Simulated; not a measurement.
# W₃N₄: energy over two strains, part 2 of 4

A grid of calculations on W3N4 (Pm-3m, No. 221; 7 atoms in the cell), to see where the energy is lowest and how it rises around there.

DFT PBEsol, scalar-relativistic, plane waves, PAW.

### Step 4. Full relaxation

The input, input.yaml:

```yaml
crystal:
  lattice:
    - [4.1821891248, 0.0, 0.0]
    - [0.0, 4.1821891248, 0.0]
    - [0.0, 0.0, 4.1821891248]
  atoms:
    - { symbol: W, position: [0.5, 0.5, 0.0] }
    - { symbol: W, position: [0.0, 0.5, 0.5] }
    - { symbol: W, position: [0.5, 0.0, 0.5] }
    - { symbol: "N", position: [0.5, 0.5, 0.5] }
    - { symbol: "N", position: [0.5, 0.0, 0.0] }
    - { symbol: "N", position: [0.0, 0.5, 0.0] }
    - { symbol: "N", position: [0.0, 0.0, 0.5] }
basis:
  ecutwfc: 520.0
kpoints:
  mp_grid: { grid: [8, 8, 8] }
hamiltonian:
  xc: pbesol
  pseudopotentials: { kind: paw, paw: { folder: soft_1 } }
scf:
  occupations: { method: gaussian, width: 0.1 }
output:
  forces: true
  stress: true
  eigenvalues: true
  write_density: true
  write_potential: true
  elf: true
  volumetric_format: npy
relax:
  adjacent_minimum: "off"
  f_tol: 0.005
  max_steps: 80
  cell: { stress_tol: 0.05 }
```

On the command line:

```bash
$ dft run input.yaml --threads 4 --pin off --max-ram 8192MiB --backend cpu --events-out ev --progress --plain --runs-dir out
```

The program printed:

```text
Warning: <dir> the record states the generating functional pbe (its physics header spells it `PBE`), which answers neither for hamiltonian.xc's functional nor for the pbesol family's — results may be inconsistent (PPs are generated against a specific XC)
Warning: <dir> the record states the generating functional pbe (its physics header spells it `PBE`), which answers neither for hamiltonian.xc's functional nor for the pbesol family's — results may be inconsistent (PPs are generated against a specific XC)
Warning: RAYON_NUM_THREADS=4 ignored (pool sized by the plan → 4); use --threads N
Engine: dft, aarch64-unknown-linux-gnu
Pseudopotentials: kind: paw
Pseudopotential: W, paw, valence charge 14, recommended cutoff 420 eV (normal), <dir>
Pseudopotential: N, paw, valence charge 5, recommended cutoff 420 eV (normal), <dir>
Functional definition: PBEsol
  exchange = pbesol_x
  correlation = pbesol_c
Crystal: 7 atoms, lattice volume = 73.149 Å³
Basis set: ecut = 520 eV, 1935 PW (Γ), exchange–correlation on 64×64×64 points (8 copies of the dense FFT grid, shifted against one another)
Bands: 38, of which v1, the nominal top of the filled ones, is band 31 counted from 1 (30 counted from 0)
Symmetry: 48 space group operations
Space group: Pm-3m (ITA 221), of the structure as read, at distance tolerance 4.2e-5 Å
k-points: 35 of 512
Non-local potential: W, projectors of the file, l = 0: 3, l = 1: 2, l = 2: 2, l = 3: 1
Non-local potential: N, projectors of the file, l = 0: 2, l = 1: 2, l = 2: 1
PAW form: soft (Blöchl's): semilocal exchange-correlation on the pseudo side does not see the compensation charge
PAW frozen core: W, regenerated for the run's functional, and the local potential with it (the file was generated under x = pbe(κ = 0.804, μ = 0.2195149727645171), c = pbe(β = 0.06672455060314922))
PAW frozen core: N, regenerated for the run's functional, and the local potential with it (the file was generated under x = pbe(κ = 0.804, μ = 0.2195149727645171), c = pbe(β = 0.06672455060314922))
PAW one-centre angular grid: W, 590 points (default); XC on 64 Gauss nodes
PAW one-centre angular grid: N, 110 points (default); XC on 64 Gauss nodes
Initial density: superposition of atomic densities (chi_scale 0.1, normalization cell, long waves kept (reshape's long-wave potential 0.00 eV rms))
Initial wavefunctions: pseudopotential atomic-orbital guess
Functional: x = pbesol(κ = 0.804, μ = 0.12345679012345678), c = pbesol(β = 0.046)
SCF iter   1: F=—  HF=-32291.207630 eV  |F-HF|=—  |Δ(HF+E_count)|=         —  Δρ=1.20e-1  dr2=1.26e1  ethr=3.10e-3  ⟨swp⟩=6.3  Hψ=5458  notcnv=0
preconditioner: auto → Kerker (q_TF=auto, 2.654 Å⁻¹)  [metal: Δε(μ)=0.019 eV  Ē_g=10.193 eV  σ=0.100 eV  W_gap=0.11  n_scr=26 (ndim 8)  ℏωp=26.8 eV  f_vac=0.000  D(μ)=5.73/eV (n_scr^D=80)]
SCF iter   2: F=—  HF=-32288.829445 eV  |F-HF|=—  |Δ(HF+E_count)|=    2.38e0  Δρ=5.43e-2  dr2=2.53e0  ethr=3.10e-3  ⟨swp⟩=2.7  Hψ=2518  notcnv=0  defer=33
SCF iter   3: F=—  HF=-32288.236920 eV  |F-HF|=—  |Δ(HF+E_count)|=   5.93e-1  Δρ=1.22e-2  dr2=6.05e-2  ethr=3.10e-3  ⟨swp⟩=2.2  Hψ=2222  notcnv=0  defer=31
SCF iter   4: F=—  HF=-32288.229123 eV  |F-HF|=—  |Δ(HF+E_count)|=   7.80e-3  Δρ=2.28e-3  dr2=6.06e-3  ethr=9.76e-5  ⟨swp⟩=2.4  Hψ=2373  notcnv=0  defer=30
SCF iter   5: F=—  HF=-32288.230061 eV  |F-HF|=—  |Δ(HF+E_count)|=   9.38e-4  Δρ=9.09e-4  dr2=1.30e-3  ethr=9.78e-6  ⟨swp⟩=2.0  Hψ=1853  notcnv=0  defer=30
SCF iter   6: F=—  HF=-32288.230328 eV  |F-HF|=—  |Δ(HF+E_count)|=   2.67e-4  Δρ=2.25e-4  dr2=7.90e-5  ethr=2.10e-6  ⟨swp⟩=2.0  Hψ=1878  notcnv=0  defer=30
SCF iter   7: F=—  HF=-32288.230251 eV  |F-HF|=—  |Δ(HF+E_count)|=   7.70e-5  Δρ=4.75e-5  dr2=1.54e-6  ethr=1.27e-7  ⟨swp⟩=2.0  Hψ=1938  notcnv=0  defer=30
SCF iter   8: F=-32288.230251 eV  HF=-32288.230251 eV  |F-HF|=3.68e-8  |Δ(HF+E_count)|=   2.19e-8  Δρ=1.03e-5  dr2=6.88e-8  ethr=1.61e-10  ⟨swp⟩=13.1  Hψ=10513  notcnv=0
the search or the solves at the SCF's close seem to have found levels that the self-consistency loop had missed (the run counts 1). By its estimate they hold under 1e-12 electrons; where the run keeps them, the occupations were computed again with them
SCF 1 converged in 8 iterations: F = -32288.230251 eV  dr2 = 6.88e-8
relax step   1: F+E_penalty+E_count = -32288.23025077 eV  Δ(F+E_penalty+E_count) = +0.000e0 eV  max|allowed force component| = 2.539e-29 eV/Å  Δτ_max = 0.0000 Å  P = -0.529 GPa  Ω = 73.149 Å³  (8 SCF iters, dr2 threshold 1.00e-7 eV, accepted)
Crystal: 7 atoms, lattice volume = 73.020 Å³
Initial density: handed on by an earlier stage of this run
Initial wavefunctions: those handed on with the density
iter 1 solved again at ethr=2.36e-7 eV; its pass at ethr=3.10e-3 eV (dr2=1.46e-4 eV) is discarded
SCF iter   1: F=—  HF=-32288.230563 eV  |F-HF|=—  |Δ(HF+E_count)|=         —  Δρ=4.17e-4  dr2=1.30e-4  ethr=2.36e-7  ⟨swp⟩=2.4  Hψ=6304  notcnv=0
preconditioner: auto → LDOS  [metal: Δε(μ)=0.015 eV  Ē_g=9.359 eV  σ=0.100 eV  W_gap=0.08  n_scr=26 (ndim 8)  ℏωp=26.8 eV  f_vac=0.017  D(μ)=5.64/eV (n_scr^D=80)  β→1.0]
SCF iter   2: F=—  HF=-32288.230431 eV  |F-HF|=—  |Δ(HF+E_count)|=   1.33e-4  Δρ=2.36e-4  dr2=3.56e-5  ethr=2.09e-7  ⟨swp⟩=2.0  Hψ=1964  notcnv=0
SCF iter   3: F=—  HF=-32288.230424 eV  |F-HF|=—  |Δ(HF+E_count)|=   6.39e-6  Δρ=7.51e-5  dr2=5.68e-6  ethr=5.74e-8  ⟨swp⟩=2.0  Hψ=1923  notcnv=0
SCF iter   4: F=—  HF=-32288.230423 eV  |F-HF|=—  |Δ(HF+E_count)|=   1.21e-6  Δρ=3.24e-5  dr2=7.88e-7  ethr=9.17e-9  ⟨swp⟩=2.0  Hψ=1796  notcnv=0
SCF iter   5: F=-32288.230423 eV  HF=-32288.230423 eV  |F-HF|=1.51e-8  |Δ(HF+E_count)|=   1.71e-7  Δρ=4.13e-6  dr2=1.77e-8  ethr=1.13e-9  ⟨swp⟩=9.7  Hψ=9326  notcnv=0
SCF 2 converged in 5 iterations: F = -32288.230423 eV  dr2 = 1.77e-8
relax step   2: F+E_penalty+E_count = -32288.23042274 eV  Δ(F+E_penalty+E_count) = -1.720e-4 eV  max|allowed force component| = 9.185e-30 eV/Å  Δτ_max = 0.0000 Å  P = +0.135 GPa  Ω = 73.020 Å³  energy of the carried Pulay correction = +1.215e-5 eV  (5 SCF iters, dr2 threshold 6.99e-7 eV, accepted)
Crystal: 7 atoms, lattice volume = 73.046 Å³
iter 1 solved again at ethr=8.65e-9 eV; its pass at ethr=3.10e-3 eV (dr2=5.36e-6 eV) is discarded
SCF iter   1: F=—  HF=-32288.230541 eV  |F-HF|=—  |Δ(HF+E_count)|=         —  Δρ=8.09e-5  dr2=4.79e-6  ethr=8.65e-9  ⟨swp⟩=2.3  Hψ=6358  notcnv=0
preconditioner: auto → LDOS  [metal: Δε(μ)=0.013 eV  Ē_g=9.354 eV  σ=0.100 eV  W_gap=0.07  n_scr=26 (ndim 8)  ℏωp=26.8 eV  f_vac=0.019  D(μ)=5.66/eV (n_scr^D=80)  β→1.0]
SCF iter   2: F=—  HF=-32288.230432 eV  |F-HF|=—  |Δ(HF+E_count)|=   1.09e-4  Δρ=4.68e-5  dr2=1.33e-6  ethr=7.72e-9  ⟨swp⟩=2.0  Hψ=1975  notcnv=0
SCF iter   3: F=—  HF=-32288.230431 eV  |F-HF|=—  |Δ(HF+E_count)|=   2.39e-7  Δρ=1.43e-5  dr2=2.04e-7  ethr=2.15e-9  ⟨swp⟩=2.0  Hψ=1924  notcnv=0
SCF iter   4: F=-32288.230431 eV  HF=-32288.230431 eV  |F-HF|=2.40e-8  |Δ(HF+E_count)|=   4.20e-8  Δρ=6.04e-6  dr2=2.76e-8  ethr=7.30e-11  ⟨swp⟩=8.2  Hψ=8136  notcnv=0
SCF 3 converged in 4 iterations: F = -32288.230431 eV  dr2 = 2.76e-8
relax step   3: F+E_penalty+E_count = -32288.23043132 eV  Δ(F+E_penalty+E_count) = -8.578e-6 eV  max|allowed force component| = 4.666e-29 eV/Å  Δτ_max = 0.0000 Å  P = +0.000 GPa  Ω = 73.046 Å³  energy of the carried Pulay correction = +9.685e-6 eV  (4 SCF iters, dr2 threshold 4.53e-8 eV, accepted)
Initial wavefunctions: pseudopotential atomic-orbital guess (no wavefunctions were taken with the density)
iter 1 solved again at ethr=3.00e-8 eV; its pass at ethr=3.10e-3 eV (dr2=1.86e-5 eV) is discarded
SCF iter   1: F=—  HF=-32288.230526 eV  |F-HF|=—  |Δ(HF+E_count)|=         —  Δρ=6.18e-6  dr2=2.18e-8  ethr=3.00e-8  ⟨swp⟩=4.1  Hψ=9671  notcnv=0
preconditioner: auto → LDOS  [metal: Δε(μ)=0.013 eV  Ē_g=9.355 eV  σ=0.100 eV  W_gap=0.08  n_scr=26 (ndim 8)  ℏωp=26.8 eV  f_vac=0.019  D(μ)=5.66/eV (n_scr^D=80)  β→1.0]
SCF iter   2: F=—  HF=-32288.230421 eV  |F-HF|=—  |Δ(HF+E_count)|=   1.05e-4  Δρ=4.78e-6  dr2=1.48e-8  ethr=3.52e-11  ⟨swp⟩=3.0  Hψ=3059  notcnv=0
SCF iter   3: F=—  HF=-32288.230421 eV  |F-HF|=—  |Δ(HF+E_count)|=   1.19e-9  Δρ=2.41e-6  dr2=4.57e-9  ethr=2.39e-11  ⟨swp⟩=2.2  Hψ=1622  notcnv=0
SCF iter   4: F=—  HF=-32288.230421 eV  |F-HF|=—  |Δ(HF+E_count)|=  9.86e-10  Δρ=1.91e-6  dr2=8.29e-10  ethr=7.37e-12  ⟨swp⟩=2.0  Hψ=1995  notcnv=0
SCF iter   5: F=—  HF=-32288.230421 eV  |F-HF|=—  |Δ(HF+E_count)|=  1.35e-10  Δρ=7.28e-7  dr2=1.54e-10  ethr=1.34e-12  ⟨swp⟩=2.1  Hψ=1826  notcnv=0
SCF iter   6: F=-32288.230421 eV  HF=-32288.230421 eV  |F-HF|=0.00e0  |Δ(HF+E_count)|=  5.82e-11  Δρ=1.80e-7  dr2=1.27e-11  ethr=1.00e-12  ⟨swp⟩=7.1  Hψ=6516  notcnv=0
SCF 4 converged in 6 iterations: F = -32288.230421 eV  dr2 = 1.27e-11
relax step   4: F+E_penalty+E_count = -32288.23042119 eV  Δ(F+E_penalty+E_count) = +1.013e-5 eV  max|allowed force component| = 5.702e-29 eV/Å  Δτ_max = 0.0000 Å  P = +0.000 GPa  Ω = 73.046 Å³  stress off target by 3.35e-7 GPa  SCF on the basis re-selected at this cell (its energy is not comparable with the rows above)  (6 SCF iters)
basis re-selected at this cell: Δ(F+E_penalty+E_count) = +1.013e-5 eV, ΔP = -0.000 GPa vs the last step (what re-selecting the basis moved, of the pressure what is left beyond the Pulay correction that the steps carried, after the strain that the cell walked since its last selection, with what the two solves' SCF thresholds leave and, on support functions, any second-order correction that the steps lacked; it is no measure of the basis error at this ecutwfc). This SCF's stress stands 3.35e-7 GPa from its target on what of the cell is left free (relax.cell.stress_tol is 5.00e-2 GPa) and its largest allowed force component is 5.70e-29 eV/Å (relax.f_tol is 5.00e-3 eV/Å): within both
SCF converged after 6 iterations
Free energy (F): -32288.230421 eV
Harris-Foulkes:  -32288.230421 eV  (|F-HF|=0.00e0)
Internal energy: -32288.202120 eV  (E = F + TS)
E sigma→0 (E₀):  -32288.216271 eV
Entropy (-TS):   -0.028301 eV (-4.043 meV/atom)
Fermi energy:    19.166083 eV
--- Per-component energies (eV) ---
  E_band       = -280.430776
  E_kinetic    = 1782.597700
  E_local      = -2697.989603  (includes V_loc(G=0)·N_el)
  E_nonlocal   = 72.620202
  E_hartree    = 1064.022527
  E_xc         = -1033.177965
  E_vxc        = -993.238222  (∫ρ·V_xc dr)
  E_paw        = -25845.720401  (= ΣΔE_a)
  E_vpaw       = -572.465822  (= ΣTr[D̂ρ^β])
  E_aug_tail   = -0.000017  (compensation charges beyond the density's cutoff)
  E_ewald      = -5631.332532
  E_core_change = 0.777968  (= ΣΔE_core)
  E_smearing   = -0.028301  (= −TS)
  E_closure    = 0.000000  (closes the sum)
  Σ components = -32288.230421   (vs F -32288.230421, Δ=0.00e0)
--- Forces (eV/Å), atoms counted from 1 ---
  atom   1  W     -0.00000000     0.00000000     0.00000000
  atom   2  W      0.00000000    -0.00000000     0.00000000
  atom   3  W     -0.00000000     0.00000000     0.00000000
  atom   4  N     -0.00000000    -0.00000000     0.00000000
  atom   5  N      0.00000000    -0.00000000     0.00000000
  atom   6  N      0.00000000     0.00000000    -0.00000000
  atom   7  N      0.00000000     0.00000000    -0.00000000
  max |Σ_I F_I| component: 1.02e-28 eV/Å
--- Stress (GPa, compression-positive) ---
        0.000000       0.000000      -0.000000
        0.000000       0.000000       0.000000
       -0.000000       0.000000       0.000000
  P = ⅓ Tr σ = 0.0000 GPa (0.000 kbar)
--- Band table (eV; the first three rows and the last of 35) ---
  k-point 0: bands = ["-56.5281", "-56.4545", "-56.4545", "-21.1836", "-21.1836", "-21.1836", "-20.6571", "-20.6571", "-20.6571", "-20.5353", "-20.5353", "-20.5353", "-0.4505", "1.8519", "2.9358", "2.9358", "12.5874", "12.5874", "12.5874", "13.5582", "13.5582", "13.5582", "14.9058", "14.9058", "14.9058", "15.7307", "15.7307", "15.7307", "17.0585", "17.0585", "17.0585", "18.2982", "18.2982", "18.2982", "18.8299", "18.8299", "20.5603", "21.9035"]
  k-point 1: bands = ["-56.5256", "-56.4570", "-56.4545", "-21.1721", "-21.1721", "-21.1662", "-20.6610", "-20.6610", "-20.6599", "-20.5615", "-20.5436", "-20.5436", "-0.3280", "1.9502", "2.9416", "3.0581", "12.1488", "12.4987", "12.4987", "13.3195", "13.3195", "13.6056", "14.1554", "14.9686", "15.2233", "15.2233", "15.8946", "15.8946", "16.5935", "16.6188", "16.6188", "18.1764", "18.8930", "18.8930", "18.8930", "19.8412", "20.9697", "21.7910"]
  k-point 2: bands = ["-56.5187", "-56.4638", "-56.4544", "-21.1422", "-21.1422", "-21.1167", "-20.6741", "-20.6741", "-20.6666", "-20.6322", "-20.5620", "-20.5620", "-0.0101", "2.1992", "2.9580", "3.3788", "11.1558", "12.2912", "12.2912", "12.7614", "13.0062", "13.0062", "13.5510", "13.7282", "15.3821", "15.3821", "16.0389", "16.0389", "16.1382", "16.7471", "16.7471", "17.8817", "18.9932", "19.8474", "19.8474", "21.1234", "21.3963", "21.3963"]
  k-point 34: bands = ["-56.4787", "-56.4787", "-56.4787", "-21.6023", "-21.0108", "-21.0108", "-21.0108", "-20.6764", "-20.6764", "-20.4227", "-20.4227", "-20.4227", "2.5019", "4.5712", "4.5712", "4.5712", "8.2123", "8.2123", "8.2123", "10.4654", "11.2861", "11.2861", "11.2861", "11.4335", "11.4335", "11.4335", "16.3178", "16.3178", "20.2821", "20.2821", "20.2821", "20.8312", "20.8312", "20.8312", "21.7989", "21.7989", "22.0579", "24.5978"]
--- Relaxed structure (3 steps of the walk, 3 accepted, 1 SCFs on fresh bases) ---
  F+E_penalty+E_count = -32288.23042119 eV   max|allowed force component| = 5.702e-29 eV/Å   (the final SCF, on the basis selected at the relaxed cell)
  cell:  # Å, volume = 73.0459 Å³
    - [4.180215279886555, 6.419766481290786e-35, 6.419766481290786e-35]
    - [0.0, 4.180215279886555, 4.012354050806741e-36]
    - [6.419766481290786e-35, 4.012354050806741e-36, 4.180215279886555]
  atoms:
    - { symbol: W, position: [0.49999999999999994, 0.49999999999999994, -1.9808851608595643e-38] }
    - { symbol: W, position: [-1.8095653631999678e-37, 0.49999999999999994, 0.49999999999999994] }
    - { symbol: W, position: [0.49999999999999994, -8.298302701739287e-39, 0.49999999999999994] }
    - { symbol: N, position: [0.49999999999999994, 0.49999999999999994, 0.49999999999999994] }
    - { symbol: N, position: [0.49999999999999994, 2.9445590181315915e-39, 2.676871838562703e-39] }
    - { symbol: N, position: [-6.103267792716268e-38, 0.49999999999999994, 1.0172112988633001e-38] }
    - { symbol: N, position: [-6.852791907308769e-38, 4.818369314592383e-39, 0.49999999999999994] }
```

Wall time 17 s (4 threads of Arm Neoverse N1, shared host); peak memory 0.47 GiB.

Relaxation path:

| step | energy from step 1 (eV/cell) | largest force component (eV/Å) | pressure (GPa) | volume (Å³) |
| --- | --- | --- | --- | --- |
| 1 | 0.0000 | 0.0000 | -0.53 | 73.15 |
| 2 | -0.0002 | 0.0000 | 0.13 | 73.02 |
| 3 | -0.0002 | 0.0000 | 0.00 | 73.05 |
| 4 | -0.0002 | 0.0000 | 0.00 | 73.05 |

Step 1 is the start. Step 4 repeats the geometry before it on a plane-wave basis chosen anew for that cell, so its energy need not be comparable with the rows above.

|  | before | after | change |
| --- | --- | --- | --- |
| a (Å) | 4.182 | 4.180 | 0.0 % |
| b (Å) | 4.182 | 4.180 | 0.0 % |
| c (Å) | 4.182 | 4.180 | 0.0 % |
| volume (Å³/atom) | 10.45 | 10.44 | -0.1 % |
| shortest distance (Å) | 2.091 | 2.090 | 0.0 % |
| space group (0.01 Å) | Pm-3m | Pm-3m | same |

The run keeps the 48 symmetry operations of the start, so it could not have lowered the symmetry.

Density in a lattice plane of the grid's cell (edges 4.18 and 4.18 Å, at 0.500 of the third edge), which holds W and N.

Ten even steps from ' ' (0.32 e/Å³) to '@' (5.70 e/Å³):
```
++++==::..    ..--**@@@@@@@@@@**--..    ..::==++
====--....      ::==##%%@@%%##==::      ....--==
::::..            ::--==++==--::            ..::
..                  ..........                  
                                                
::....                  ..                  ....
++==--::..          ..::::::..          ..::--==
%%%%##==::        ..--======--..        ::==##%%
@@@@@@**--..    ..::==++++++==::..    ..--**@@@@
@@@@@@##==..    ..--++++++++++--..    ..==##@@@@
@@@@@@**--..    ..::==++++++==::..    ..--**@@@@
%%%%##==::        ..--======--..        ::==##%%
++==--::..          ..::::::..          ..::--==
::....                  ..                  ....
                                                
..                  ..........                  
::::..            ::--==++==--::            ..::
====--....      ::==##%%@@%%##==::      ....--==
++++==::..    ..--**@@@@@@@@@@**--..    ..::==++
++++++--....  ..--##@@@@@@@@@@##--..  ....--++++
```
Columns run along the first of these edges and rows up along the second, over one cell in 24 and 20 even steps from the bottom left corner. Atoms in the plane (fractional): W at (0.50, 1.00), W at (1.00, 0.50), N at (0.50, 0.50), N at (1.00, 0.00).

ELF in the same plane.

Ten even steps from ' ' (0.04) to '@' (0.79):
```
::==%%@@@@**::--**%%##==--==##%%**--::**@@@@%%==
%%%%@@@@%%++::::++%%%%%%##%%%%%%++::::++%%@@@@%%
@@@@@@@@##++::::--**##########**--::::++##@@@@@@
####****++==::::::::--======--::::::::==++****##
::::::::::::::::::::::::::::::::::::::::::::::::
==----::::::::--==++++******++++==--::::::::----
######++--::::==**%%@@@@@@@@@@%%**==::::--++####
####%%##++::::==%%@@@@%%%%%%@@@@%%==::::++##%%##
--++##%%**--::++@@@@##==--==##@@@@++::--**%%##++
  --**%%**--::++@@@@**::..::**@@@@++::--**%%**--
--++##%%**--::++@@@@##==--==##@@@@++::--**%%##++
####%%##++::::==%%@@@@%%%%%%@@@@%%==::::++##%%##
######++--::::==**%%@@@@@@@@@@%%**==::::--++####
==----::::::::--==++++******++++==--::::::::----
::::::::::::::::::::::::::::::::::::::::::::::::
####****++==::::::::--======--::::::::==++****##
@@@@@@@@##++::::--**##########**--::::++##@@@@@@
%%%%@@@@%%++::::++%%%%%%##%%%%%%++::::++%%@@@@%%
::==%%@@@@**::--**%%##==--==##%%**--::**@@@@%%==
  ::**@@@@**::--**%%**::  ::**%%**--::**@@@@**::
```
Columns run along the first of these edges and rows up along the second, over one cell in 24 and 20 even steps from the bottom left corner. Atoms in the plane (fractional): W at (0.50, 1.00), W at (1.00, 0.50), N at (0.50, 0.50), N at (1.00, 0.00).

Both are smooth fields of the valence electrons: close to the nuclei they are not physical.

The highest ELF values outside the cores: 0.81 in the shell around N, 0.7 Å from N.

[end of part 2 of 4]
